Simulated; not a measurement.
# LiMg6Mo: candidate structures, part 2 of 3

Which of 2 starting structures gives the lowest energy for LiMg6Mo? Each is relaxed alike.

DFT PBE, scalar-relativistic, plane waves, PAW.

## Step 3: Relaxing cell and atoms (candidate A)

The input, input.yaml:

```yaml
crystal:
  lattice:
    - [4.339372, 0.0, 0.0]
    - [0.0, 4.255142, 4.368713]
    - [0.0, -4.255142, 4.368713]
  atoms:
    - { symbol: Li, position: [0.0, 0.631508, 0.631508] }
    - { symbol: Mg, position: [0.0, 0.622593, 0.128285] }
    - { symbol: Mg, position: [0.0, 0.128285, 0.622593] }
    - { symbol: Mg, position: [0.5, 0.880488, 0.367441] }
    - { symbol: Mg, position: [0.5, 0.367441, 0.880488] }
    - { symbol: Mg, position: [0.5, 0.892972, 0.892972] }
    - { symbol: Mg, position: [0.5, 0.354082, 0.354082] }
    - { symbol: Mo, position: [0.0, 0.122635, 0.122635] }
basis:
  ecutwfc: 420
kpoints:
  mp_grid: { grid: [10, 6, 6] }
hamiltonian:
  xc: pbe
scf:
  occupations: { method: gaussian, width: 0.1 }
output:
  forces: true
  stress: true
  eigenvalues: true
  write_density: true
  write_potential: true
  elf: true
  volumetric_format: npy
relax:
  adjacent_minimum: "off"
  f_tol: 0.01
  max_steps: 80
  cell: { stress_tol: 0.05 }
```

Launch:

```console
$ dft run input.yaml --threads 1 --pin off --max-ram 2560MiB --backend cpu --events-out ev --progress --plain --runs-dir out
```

Log:

```text
Warning: RAYON_NUM_THREADS=1 ignored (pool sized by the plan → 1); use --threads N
Engine: dft, aarch64-unknown-linux-gnu
Pseudopotentials: kind: paw
Pseudopotential: Li, paw, valence charge 3, recommended cutoff 420 eV (normal), Li.paw
Pseudopotential: Mg, paw, valence charge 10, recommended cutoff 420 eV (normal), Mg.paw
Pseudopotential: Mo, paw, valence charge 14, recommended cutoff 420 eV (normal), Mo.paw
Functional definition: PBE
  parameter kappa = 0.804
  parameter beta = 0.06672455060314922
  exchange = pbe_x(kappa = kappa, mu = beta*pi^2/3)
  correlation = pbe_c(beta = beta)
Crystal: 8 atoms, lattice volume = 161.333 Å³
Basis set: ecut = 420 eV, 3175 PW (Γ), exchange–correlation on 60×90×90 points (8 copies of the dense FFT grid, shifted against one another)
Bands: 47, of which v1, the nominal top of the filled ones, is band 39 counted from 1 (38 counted from 0)
Symmetry: 4 space group operations
Space group: Amm2 (ITA 38), of the structure as read, at distance tolerance 5.4e-5 Å
k-points: 78 of 360 (time reversal used)
Non-local potential: Li, projectors of the file, l = 0: 3, l = 1: 2, l = 2: 1
Non-local potential: Mg, projectors of the file, l = 0: 3, l = 1: 2, l = 2: 1
Non-local potential: Mo, projectors of the file, l = 0: 3, l = 1: 2, l = 2: 2, l = 3: 1
PAW form: soft (Blöchl's): semilocal exchange-correlation on the pseudo side does not see the compensation charge
PAW one-centre angular grid: Li, 110 points (default); XC on 64 Gauss nodes
PAW one-centre angular grid: Mg, 110 points (default); XC on 64 Gauss nodes
PAW one-centre angular grid: Mo, 590 points (default); XC on 64 Gauss nodes
Initial density: superposition of atomic densities (neutral atoms: chi_scale 0, normalization atom), corrected by the library's trained network
Initial wavefunctions: pseudopotential atomic-orbital guess
Functional: x = pbe(κ = 0.804, μ = 0.2195149727645171), c = pbe(β = 0.06672455060314922)
SCF iter   1: F=—  HF=-16702.332399 eV  |F-HF|=—  |Δ(HF+E_count)|=         —  Δρ=3.49e-3  dr2=1.99e-2  ethr=1.77e-3  ⟨swp⟩=7.9  Hψ=16049  notcnv=0  defer=1
preconditioner: auto → Kerker (q_TF=auto, 2.412 Å⁻¹)  [metal: Δε(μ)=0.018 eV  Ē_g=4.448 eV  σ=0.100 eV  W_gap=0.10  n_scr=38 (ndim 8)  ℏωp=12.7 eV  f_vac=0.000  D(μ)=2.97/eV (n_scr^D=18)]
SCF iter   2: F=—  HF=-16702.330367 eV  |F-HF|=—  |Δ(HF+E_count)|=   2.03e-3  Δρ=1.80e-3  dr2=5.19e-3  ethr=2.58e-5  ⟨swp⟩=1.2  Hψ=4360  notcnv=0  defer=1
SCF iter   3: F=—  HF=-16702.329861 eV  |F-HF|=—  |Δ(HF+E_count)|=   5.05e-4  Δρ=3.51e-4  dr2=3.32e-4  ethr=6.74e-6  ⟨swp⟩=2.0  Hψ=3936  notcnv=0  defer=1
SCF iter   4: F=—  HF=-16702.329817 eV  |F-HF|=—  |Δ(HF+E_count)|=   4.40e-5  Δρ=8.20e-5  dr2=1.71e-5  ethr=4.31e-7  ⟨swp⟩=2.0  Hψ=4125  notcnv=0  defer=1
SCF iter   5: F=—  HF=-16702.329847 eV  |F-HF|=—  |Δ(HF+E_count)|=   2.92e-5  Δρ=2.25e-5  dr2=8.61e-7  ethr=2.22e-8  ⟨swp⟩=2.2  Hψ=6393  notcnv=0  defer=1
SCF iter   6: F=—  HF=-16702.329846 eV  |F-HF|=—  |Δ(HF+E_count)|=   2.54e-7  Δρ=6.59e-6  dr2=1.10e-7  ethr=1.30e-10  ⟨swp⟩=12.6  Hψ=26062  notcnv=0
SCF iter   7: F=-16702.329846 eV  HF=-16702.329846 eV  |F-HF|=3.82e-9  |Δ(HF+E_count)|=   2.19e-8  Δρ=1.51e-6  dr2=7.35e-9  ethr=1.30e-10  ⟨swp⟩=7.2  Hψ=18324  notcnv=0
SCF 1 converged in 7 iterations: F = -16702.329846 eV  dr2 = 7.35e-9
relax step   1: F+E_penalty+E_count = -16702.32984643 eV  Δ(F+E_penalty+E_count) = +0.000e0 eV  max|allowed force component| = 7.190e-2 eV/Å  Δτ_max = 0.0000 Å  P = -0.070 GPa  Ω = 161.333 Å³  (7 SCF iters, dr2 threshold 1.00e-7 eV, accepted)
Crystal: 8 atoms, lattice volume = 160.695 Å³
Basis set: ecut = 420 eV, 3143 PW (Γ), exchange–correlation on 60×90×90 points (8 copies of the dense FFT grid, shifted against one another)
Initial density: handed on by an earlier stage of this run
Initial wavefunctions: those handed on with the density
iter 1 solved again at ethr=1.59e-5 eV; its pass at ethr=3.10e-3 eV (dr2=1.23e-2 eV) is discarded
SCF iter   1: F=—  HF=-16702.336981 eV  |F-HF|=—  |Δ(HF+E_count)|=         —  Δρ=2.05e-3  dr2=1.64e-2  ethr=1.59e-5  ⟨swp⟩=2.0  Hψ=14350  notcnv=0
eigensolver tolerance schedule calibrated: the retry pair's looser diagonalisation under-reported the residual by θ = 0.25 (0.11/decade); ethr = c·dr2/N_el runs at the constant in force after the calibration composes with the one it found (an armed cap, an earlier calibration), c = 8.2e-2
preconditioner: auto → Kerker (q_TF=auto, 2.413 Å⁻¹)  [metal: Δε(μ)=0.028 eV  Ē_g=4.447 eV  σ=0.100 eV  W_gap=0.15  n_scr=38 (ndim 8)  ℏωp=12.8 eV  f_vac=0.000  D(μ)=3.04/eV (n_scr^D=18)]
SCF iter   2: F=—  HF=-16702.335371 eV  |F-HF|=—  |Δ(HF+E_count)|=   1.61e-3  Δρ=1.14e-3  dr2=5.19e-3  ethr=1.59e-5  ⟨swp⟩=1.0  Hψ=3668  notcnv=0
SCF iter   3: F=—  HF=-16702.334591 eV  |F-HF|=—  |Δ(HF+E_count)|=   7.80e-4  Δρ=1.85e-4  dr2=2.17e-4  ethr=5.52e-6  ⟨swp⟩=2.0  Hψ=4332  notcnv=0
SCF iter   4: F=—  HF=-16702.334606 eV  |F-HF|=—  |Δ(HF+E_count)|=   1.51e-5  Δρ=5.37e-5  dr2=1.50e-5  ethr=2.31e-7  ⟨swp⟩=2.0  Hψ=4317  notcnv=0
SCF iter   5: F=—  HF=-16702.334603 eV  |F-HF|=—  |Δ(HF+E_count)|=   3.76e-6  Δρ=1.63e-5  dr2=6.67e-7  ethr=1.60e-8  ⟨swp⟩=2.0  Hψ=4633  notcnv=0
SCF iter   6: F=-16702.334603 eV  HF=-16702.334603 eV  |F-HF|=4.49e-8  |Δ(HF+E_count)|=   7.73e-8  Δρ=5.88e-6  dr2=9.49e-8  ethr=3.44e-10  ⟨swp⟩=9.9  Hψ=23471  notcnv=0
SCF 2 converged in 6 iterations: F = -16702.334603 eV  dr2 = 9.49e-8
relax step   2: F+E_penalty+E_count = -16702.33460253 eV  Δ(F+E_penalty+E_count) = -4.756e-3 eV  max|allowed force component| = 2.771e-2 eV/Å  Δτ_max = 0.0527 Å  P = +0.018 GPa  Ω = 160.695 Å³  energy of the carried Pulay correction = +2.486e-5 eV  (6 SCF iters, dr2 threshold 3.23e-7 eV, accepted)
Crystal: 8 atoms, lattice volume = 160.833 Å³
Basis set: ecut = 420 eV, 3131 PW (Γ), exchange–correlation on 60×90×90 points (8 copies of the dense FFT grid, shifted against one another)
iter 1 solved again at ethr=1.56e-6 eV; its pass at ethr=3.10e-3 eV (dr2=1.20e-3 eV) is discarded
SCF iter   1: F=—  HF=-16702.335280 eV  |F-HF|=—  |Δ(HF+E_count)|=         —  Δρ=5.51e-4  dr2=1.06e-3  ethr=1.56e-6  ⟨swp⟩=2.7  Hψ=16096  notcnv=0
preconditioner: auto → Kerker (q_TF=auto, 2.413 Å⁻¹)  [metal: Δε(μ)=0.025 eV  Ē_g=4.450 eV  σ=0.100 eV  W_gap=0.14  n_scr=38 (ndim 8)  ℏωp=12.8 eV  f_vac=0.000  D(μ)=3.10/eV (n_scr^D=18)]
SCF iter   2: F=—  HF=-16702.335198 eV  |F-HF|=—  |Δ(HF+E_count)|=   8.29e-5  Δρ=3.03e-4  dr2=3.15e-4  ethr=1.37e-6  ⟨swp⟩=1.0  Hψ=3666  notcnv=0
SCF iter   3: F=—  HF=-16702.335166 eV  |F-HF|=—  |Δ(HF+E_count)|=   3.19e-5  Δρ=4.84e-5  dr2=1.08e-5  ethr=4.09e-7  ⟨swp⟩=2.0  Hψ=4608  notcnv=0
SCF iter   4: F=—  HF=-16702.335237 eV  |F-HF|=—  |Δ(HF+E_count)|=   7.15e-5  Δρ=1.60e-5  dr2=1.09e-6  ethr=1.40e-8  ⟨swp⟩=2.0  Hψ=4361  notcnv=0
iter 5 did not close the SCF: its close was put off for the readings that it lacked (scf_convergence_deferred on its scf_iter line)
SCF iter   5: F=-16702.335237 eV  HF=-16702.335237 eV  |F-HF|=3.34e-8  |Δ(HF+E_count)|=   2.46e-7  Δρ=4.48e-6  dr2=4.55e-8  ethr=1.42e-9  ⟨swp⟩=2.0  Hψ=4489  notcnv=0
SCF iter   6: F=-16702.335237 eV  HF=-16702.335237 eV  |F-HF|=3.69e-9  |Δ(HF+E_count)|=   1.72e-8  Δρ=1.70e-6  dr2=6.76e-9  ethr=5.91e-11  ⟨swp⟩=5.6  Hψ=20746  notcnv=0
SCF 3 converged in 6 iterations: F = -16702.335237 eV  dr2 = 6.76e-9
relax step   3: F+E_penalty+E_count = -16702.33523682 eV  Δ(F+E_penalty+E_count) = -6.343e-4 eV  max|allowed force component| = 8.544e-3 eV/Å  Δτ_max = 0.0127 Å  P = +0.009 GPa  Ω = 160.833 Å³  energy of the carried Pulay correction = +1.948e-5 eV  (6 SCF iters, dr2 threshold 4.80e-8 eV, accepted)
[... 12 lines left out ...]
relax step   4: F+E_penalty+E_count = -16702.33566181 eV  Δ(F+E_penalty+E_count) = -4.250e-4 eV  max|allowed force component| = 9.126e-3 eV/Å  Δτ_max = 0.0088 Å  P = -0.001 GPa  Ω = 160.879 Å³  energy of the carried Pulay correction = +1.768e-5 eV  (6 SCF iters, dr2 threshold 2.63e-8 eV, accepted)
[... 11 lines left out ...]
relax step   5: F+E_penalty+E_count = -16702.33621843 eV  Δ(F+E_penalty+E_count) = -5.566e-4 eV  max|allowed force component| = 2.525e-3 eV/Å  Δτ_max = 0.0151 Å  P = +0.007 GPa  Ω = 160.849 Å³  energy of the carried Pulay correction = +1.888e-5 eV  (6 SCF iters, dr2 threshold 1.87e-8 eV, accepted)
[... 12 lines left out ...]
relax step   6: F+E_penalty+E_count = -16702.33627623 eV  Δ(F+E_penalty+E_count) = -5.781e-5 eV  max|allowed force component| = 1.103e-3 eV/Å  Δτ_max = 0.0074 Å  P = +0.004 GPa  Ω = 160.861 Å³  energy of the carried Pulay correction = +1.840e-5 eV  (8 SCF iters, accepted)
Initial wavefunctions: pseudopotential atomic-orbital guess (no wavefunctions were taken with the density)
iter 1 solved again at ethr=2.22e-8 eV; its pass at ethr=3.10e-3 eV (dr2=1.71e-5 eV) is discarded
SCF iter   1: F=—  HF=-16702.336191 eV  |F-HF|=—  |Δ(HF+E_count)|=         —  Δρ=3.07e-5  dr2=5.55e-8  ethr=2.22e-8  ⟨swp⟩=3.1  Hψ=25208  notcnv=0
SCF iter   2: F=—  HF=-16702.336252 eV  |F-HF|=—  |Δ(HF+E_count)|=   6.15e-5  Δρ=1.55e-5  dr2=1.36e-8  ethr=7.21e-11  ⟨swp⟩=2.0  Hψ=6704  notcnv=0
SCF iter   3: F=—  HF=-16702.336254 eV  |F-HF|=—  |Δ(HF+E_count)|=   1.36e-6  Δρ=1.61e-6  dr2=5.85e-10  ethr=1.76e-11  ⟨swp⟩=2.0  Hψ=6117  notcnv=0
SCF iter   4: F=—  HF=-16702.336254 eV  |F-HF|=—  |Δ(HF+E_count)|=   1.26e-8  Δρ=2.47e-7  dr2=8.55e-11  ethr=1.00e-12  ⟨swp⟩=2.1  Hψ=6673  notcnv=0
iter 5 did not close the SCF: its close was put off for the readings that it lacked (scf_convergence_deferred on its scf_iter line)
SCF iter   5: F=-16702.336254 eV  HF=-16702.336254 eV  |F-HF|=3.64e-12  |Δ(HF+E_count)|=  8.00e-11  Δρ=6.71e-8  dr2=8.93e-12  ethr=1.00e-12  ⟨swp⟩=1.0  Hψ=3666  notcnv=0
iter 6 did not close the SCF: its close was put off for the readings that it lacked (scf_convergence_deferred on its scf_iter line)
SCF iter   6: F=-16702.336254 eV  HF=-16702.336254 eV  |F-HF|=3.64e-12  |Δ(HF+E_count)|=  7.28e-12  Δρ=1.30e-8  dr2=7.00e-13  ethr=1.00e-12  ⟨swp⟩=1.0  Hψ=3666  notcnv=0
iter 7 did not close the SCF: its close was put off for the readings that it lacked (scf_convergence_deferred on its scf_iter line)
SCF iter   7: F=-16702.336254 eV  HF=-16702.336254 eV  |F-HF|=3.64e-12  |Δ(HF+E_count)|=    0.00e0  Δρ=5.86e-9  dr2=8.68e-14  ethr=1.00e-12  ⟨swp⟩=1.0  Hψ=3666  notcnv=0
iter 8 did not close the SCF: its close was put off for the readings that it lacked (scf_convergence_deferred on its scf_iter line)
SCF iter   8: F=-16702.336254 eV  HF=-16702.336254 eV  |F-HF|=3.64e-12  |Δ(HF+E_count)|=    0.00e0  Δρ=1.51e-9  dr2=5.80e-15  ethr=1.00e-12  ⟨swp⟩=1.0  Hψ=3666  notcnv=0
SCF iter   9: F=-16702.336254 eV  HF=-16702.336254 eV  |F-HF|=7.28e-12  |Δ(HF+E_count)|=  7.28e-12  Δρ=3.07e-10  dr2=2.36e-16  ethr=1.00e-12  ⟨swp⟩=2.7  Hψ=8835  notcnv=0
SCF 7 converged in 9 iterations: F = -16702.336254 eV  dr2 = 2.36e-16
relax step   7: F+E_penalty+E_count = -16702.33625355 eV  Δ(F+E_penalty+E_count) = +2.268e-5 eV  max|allowed force component| = 1.103e-3 eV/Å  Δτ_max = 0.0000 Å  P = +0.004 GPa  Ω = 160.861 Å³  stress off target by 1.10e-2 GPa  SCF on the basis re-selected at this cell (its energy is not comparable with the rows above)  (9 SCF iters)
basis re-selected at this cell: Δ(F+E_penalty+E_count) = +2.268e-5 eV, ΔP = +0.000 GPa vs the last step (what re-selecting the basis moved, of the pressure what is left beyond the Pulay correction that the steps carried, after the strain that the cell walked since its last selection, with what the two solves' SCF thresholds leave and, on support functions, any second-order correction that the steps lacked; it is no measure of the basis error at this ecutwfc). This SCF's stress stands 1.10e-2 GPa from its target on what of the cell is left free (relax.cell.stress_tol is 5.00e-2 GPa) and its largest allowed force component is 1.10e-3 eV/Å (relax.f_tol is 1.00e-2 eV/Å): within both
SCF converged after 9 iterations
Free energy (F): -16702.336254 eV
Harris-Foulkes:  -16702.336254 eV  (|F-HF|=7.28e-12)
Internal energy: -16702.320843 eV  (E = F + TS)
E sigma→0 (E₀):  -16702.328548 eV
Entropy (-TS):   -0.015411 eV (-1.926 meV/atom)
Fermi energy:    6.915220 eV
--- Per-component energies (eV) ---
  E_band       = -2356.893215
  E_kinetic    = 911.645169
  E_local      = -11245.232769  (includes V_loc(G=0)·N_el)
  E_nonlocal   = 685.426242
  E_hartree    = 4037.567939
  E_xc         = -364.345600
  E_vxc        = -462.219246  (∫ρ·V_xc dr)
  E_paw        = -4975.457812  (= ΣΔE_a)
  E_vpaw       = -321.648526  (= ΣTr[D̂ρ^β])
  E_aug_tail   = 0.000036  (compensation charges beyond the density's cutoff)
  E_ewald      = -5751.924049
  E_smearing   = -0.015411  (= −TS)
  E_closure    = -0.000000  (closes the sum)
  Σ components = -16702.336254   (vs F -16702.336254, Δ=0.00e0)
--- Forces (eV/Å), atoms counted from 1 ---
  atom   1  Li     0.00000000     0.00000000    -0.00103501
  atom   2  Mg    -0.00000000    -0.00071934     0.00066416
  atom   3  Mg     0.00000000     0.00071934     0.00066416
  atom   4  Mg    -0.00000000    -0.00028679    -0.00005167
  atom   5  Mg     0.00000000     0.00028679    -0.00005167
  atom   6  Mg    -0.00000000    -0.00000000    -0.00061099
  atom   7  Mg     0.00000000     0.00000000     0.00110351
  atom   8  Mo     0.00000000     0.00000000    -0.00068235
  max |Σ_I F_I| component: 1.47e-7 eV/Å
--- Stress (GPa, compression-positive) ---
        0.011007      -0.000000      -0.000000
       -0.000000      -0.000014      -0.000000
       -0.000000      -0.000000       0.001626
  P = ⅓ Tr σ = 0.0042 GPa (0.042 kbar)
--- Band table (eV; the first three rows and the last of 78) ---
  k-point 0: bands = ["-68.5765", "-68.5742", "-68.5738", "-68.5716", "-68.5156", "-68.5155", "-53.4507", "-39.6431", "-35.3758", "-35.3648", "-35.3645", "-35.3426", "-35.3393", "-35.3193", "-35.3184", "-35.3182", "-35.3062", "-35.3016", "-35.3011", "-35.2996", "-35.2996", "-35.2981", "-35.2974", "-35.2831", "-35.2102", "-35.2102", "-27.6003", "-27.4933", "-27.4933", "0.1822", "3.3686", "4.1859", "4.1859", "4.2956", "6.0322", "6.2820", "6.4363", "6.4366", "7.3402", "7.4790", "7.4810", "7.5764", "8.9652", "10.4635", "10.7137", "11.0435", "11.5216"]
  k-point 1: bands = ["-68.5764", "-68.5742", "-68.5738", "-68.5717", "-68.5156", "-68.5155", "-53.4507", "-39.6431", "-35.3750", "-35.3650", "-35.3631", "-35.3416", "-35.3404", "-35.3197", "-35.3186", "-35.3179", "-35.3072", "-35.3045", "-35.3012", "-35.2996", "-35.2994", "-35.2983", "-35.2945", "-35.2836", "-35.2102", "-35.2102", "-27.6003", "-27.4935", "-27.4933", "0.2933", "2.8299", "3.9864", "4.2564", "4.9957", "5.8444", "6.3432", "6.4082", "6.4414", "7.0085", "7.5343", "7.5373", "7.7615", "9.4755", "10.2697", "10.7164", "11.1259", "11.2603"]
  k-point 2: bands = ["-68.5762", "-68.5744", "-68.5736", "-68.5719", "-68.5155", "-68.5155", "-53.4507", "-39.6431", "-35.3731", "-35.3659", "-35.3593", "-35.3435", "-35.3392", "-35.3231", "-35.3169", "-35.3165", "-35.3092", "-35.3090", "-35.3008", "-35.2996", "-35.2991", "-35.2986", "-35.2907", "-35.2850", "-35.2102", "-35.2101", "-27.6003", "-27.4938", "-27.4933", "0.6159", "1.9868", "4.1501", "4.4468", "5.4270", "5.4608", "6.0377", "6.2080", "6.4513", "7.2541", "7.6041", "7.9735", "8.1832", "9.5643", "9.8517", "10.7127", "11.4346", "11.7691"]
  k-point 77: bands = ["-68.5754", "-68.5742", "-68.5738", "-68.5725", "-68.5156", "-68.5156", "-53.4506", "-39.6430", "-35.3659", "-35.3625", "-35.3622", "-35.3484", "-35.3338", "-35.3231", "-35.3227", "-35.3155", "-35.3144", "-35.3059", "-35.3021", "-35.3017", "-35.3004", "-35.2940", "-35.2940", "-35.2863", "-35.2104", "-35.2082", "-27.6068", "-27.4933", "-27.4933", "3.2750", "3.2754", "4.0091", "4.1739", "4.1745", "4.1770", "4.4241", "4.7400", "6.3192", "7.0849", "7.0854", "7.3648", "7.8252", "10.3105", "10.7870", "11.3382", "11.5322", "11.5326"]
--- Relaxed structure (6 steps of the walk, 6 accepted, 1 SCFs on fresh bases) ---
  F+E_penalty+E_count = -16702.33625355 eV   max|allowed force component| = 1.103e-3 eV/Å   (the final SCF, on the basis selected at the relaxed cell)
  cell:  # Å, volume = 160.8609 Å³
    - [4.346354437452086, -3.0088255085987283e-18, -1.1018173855131745e-17]
    - [-1.404309636267275e-17, 4.301445178714057, 4.302103716127476]
    - [-8.142251820047773e-18, -4.301445178714057, 4.302103716127476]
  atoms:
    - { symbol: Li, position: [-2.1683480486861665e-18, 0.6250414762585998, 0.6250414762585998] }
    - { symbol: Mg, position: [-4.6438307819387955e-19, 0.6250012703960977, 0.12496629525609354] }
    - { symbol: Mg, position: [1.5909717490560522e-19, 0.12496629525609354, 0.6250012703960977] }
    - { symbol: Mg, position: [0.5000000000000001, 0.8872344145583639, 0.3627583061093566] }
    - { symbol: Mg, position: [0.5000000000000001, 0.3627583061093566, 0.8872344145583639] }
    - { symbol: Mg, position: [0.5000000000000001, 0.8873361815117702, 0.8873361815117702] }
    - { symbol: Mg, position: [0.5000000000000001, 0.36265854184399315, 0.36265854184399315] }
    - { symbol: Mo, position: [7.955489611768201e-19, 0.12500751406572538, 0.12500751406572538] }
```

Run time: 6.4 min. Hardware: 1 thread of Arm Neoverse V2, shared host; peak memory 0.66 GiB.

The steps of the relaxation:

```csv
step,E - E(step 1) (eV/cell),largest force component (eV/Å),pressure (GPa),volume (Å³)
1,0.0000,0.0719,-0.07,161.33
2,-0.0048,0.0277,0.02,160.70
3,-0.0054,0.0085,0.01,160.83
4,-0.0058,0.0091,0.00,160.88
5,-0.0064,0.0025,0.01,160.85
6,-0.0064,0.0011,0.00,160.86
7,-0.0064,0.0011,0.00,160.86
```

Step 1 is the start. Step 7 repeats the geometry before it on a plane-wave basis chosen anew for that cell, so its energy need not be comparable with the rows above.

Lengths and angles in the start's conventional setting:

|  | before | after | change |
| --- | --- | --- | --- |
| a (Å) | 4.339 | 4.346 | +0.2 % |
| b (Å) | 8.510 | 8.603 | +1.1 % |
| c (Å) | 8.737 | 8.604 | -1.5 % |
| volume (Å³/atom) | 20.17 | 20.11 | -0.3 % |
| shortest distance (Å) | 2.887 | 2.892 | +0.2 % |
| space group (0.01 Å) | Amm2 | P4/mmm | changed |

Forces and stress were held to the start's 4 operations: a distortion of lower symmetry was not tested.

Density in a lattice plane of the grid's cell (edges 6.08 and 6.08 Å, at 0.000 of the third edge), which holds Li and Mg and Mo.

Ten even steps from '0' (0.06 e/Å³) to '9' (25.45 e/Å³):
```
000000000000000000000000
000000000000000000000000
000000000000000000000000
000000000000000000000000
000000000000000000000000
001210000000000000000000
016961000000001210000000
016961000000001210000000
001210000000000000000000
000000000000000000000000
000000000000000000000000
000000000000000000000000
000000000000000000000000
000000000000000000000000
000000000000000000000000
011211000000001210000000
012221000000016961000000
012221000000016961000000
011211000000001210000000
000000000000000000000000
```
Columns run along the first of these edges and rows up along the second, over one cell in 24 and 20 even steps from the bottom left corner. Atoms in the plane (fractional): Li at (0.63, 0.63), Mg at (0.63, 0.12), Mg at (0.12, 0.63), Mo at (0.13, 0.13).

ELF in the same plane.

Values, 12 rows by 12 columns:
```
0.27 0.23 0.23 0.27 0.44 0.58 0.50 0.26 0.26 0.50 0.58 0.45
0.53 0.41 0.41 0.53 0.58 0.56 0.45 0.29 0.30 0.45 0.56 0.58
0.13 0.12 0.12 0.15 0.50 0.46 0.14 0.01 0.02 0.13 0.45 0.50
0.10 0.38 0.38 0.12 0.26 0.30 0.03 0.91 0.88 0.02 0.30 0.26
0.10 0.38 0.38 0.12 0.25 0.30 0.03 0.95 0.91 0.01 0.29 0.26
0.14 0.12 0.12 0.15 0.50 0.45 0.14 0.03 0.03 0.14 0.45 0.50
0.53 0.42 0.42 0.53 0.58 0.56 0.45 0.30 0.30 0.46 0.56 0.58
0.27 0.23 0.23 0.27 0.44 0.58 0.50 0.25 0.26 0.50 0.58 0.44
0.19 0.52 0.52 0.20 0.27 0.53 0.15 0.12 0.12 0.15 0.53 0.27
0.54 0.63 0.63 0.52 0.23 0.42 0.12 0.38 0.38 0.12 0.41 0.23
0.53 0.63 0.63 0.52 0.23 0.42 0.12 0.38 0.38 0.12 0.41 0.23
0.18 0.53 0.54 0.19 0.27 0.53 0.14 0.10 0.10 0.13 0.53 0.27
```
Columns run along the first of these edges and rows up along the second, over one cell in 12 and 12 even steps from the bottom left corner. Atoms in the plane (fractional): Li at (0.63, 0.63), Mg at (0.63, 0.12), Mg at (0.12, 0.63), Mo at (0.13, 0.13).

Both are smooth fields of the valence electrons: close to the nuclei they are not physical.

Maxima of ELF outside the ion cores: 0.72 between the atoms, 2.2 Å from Mg.

(Part 2 of 3 ends here.)
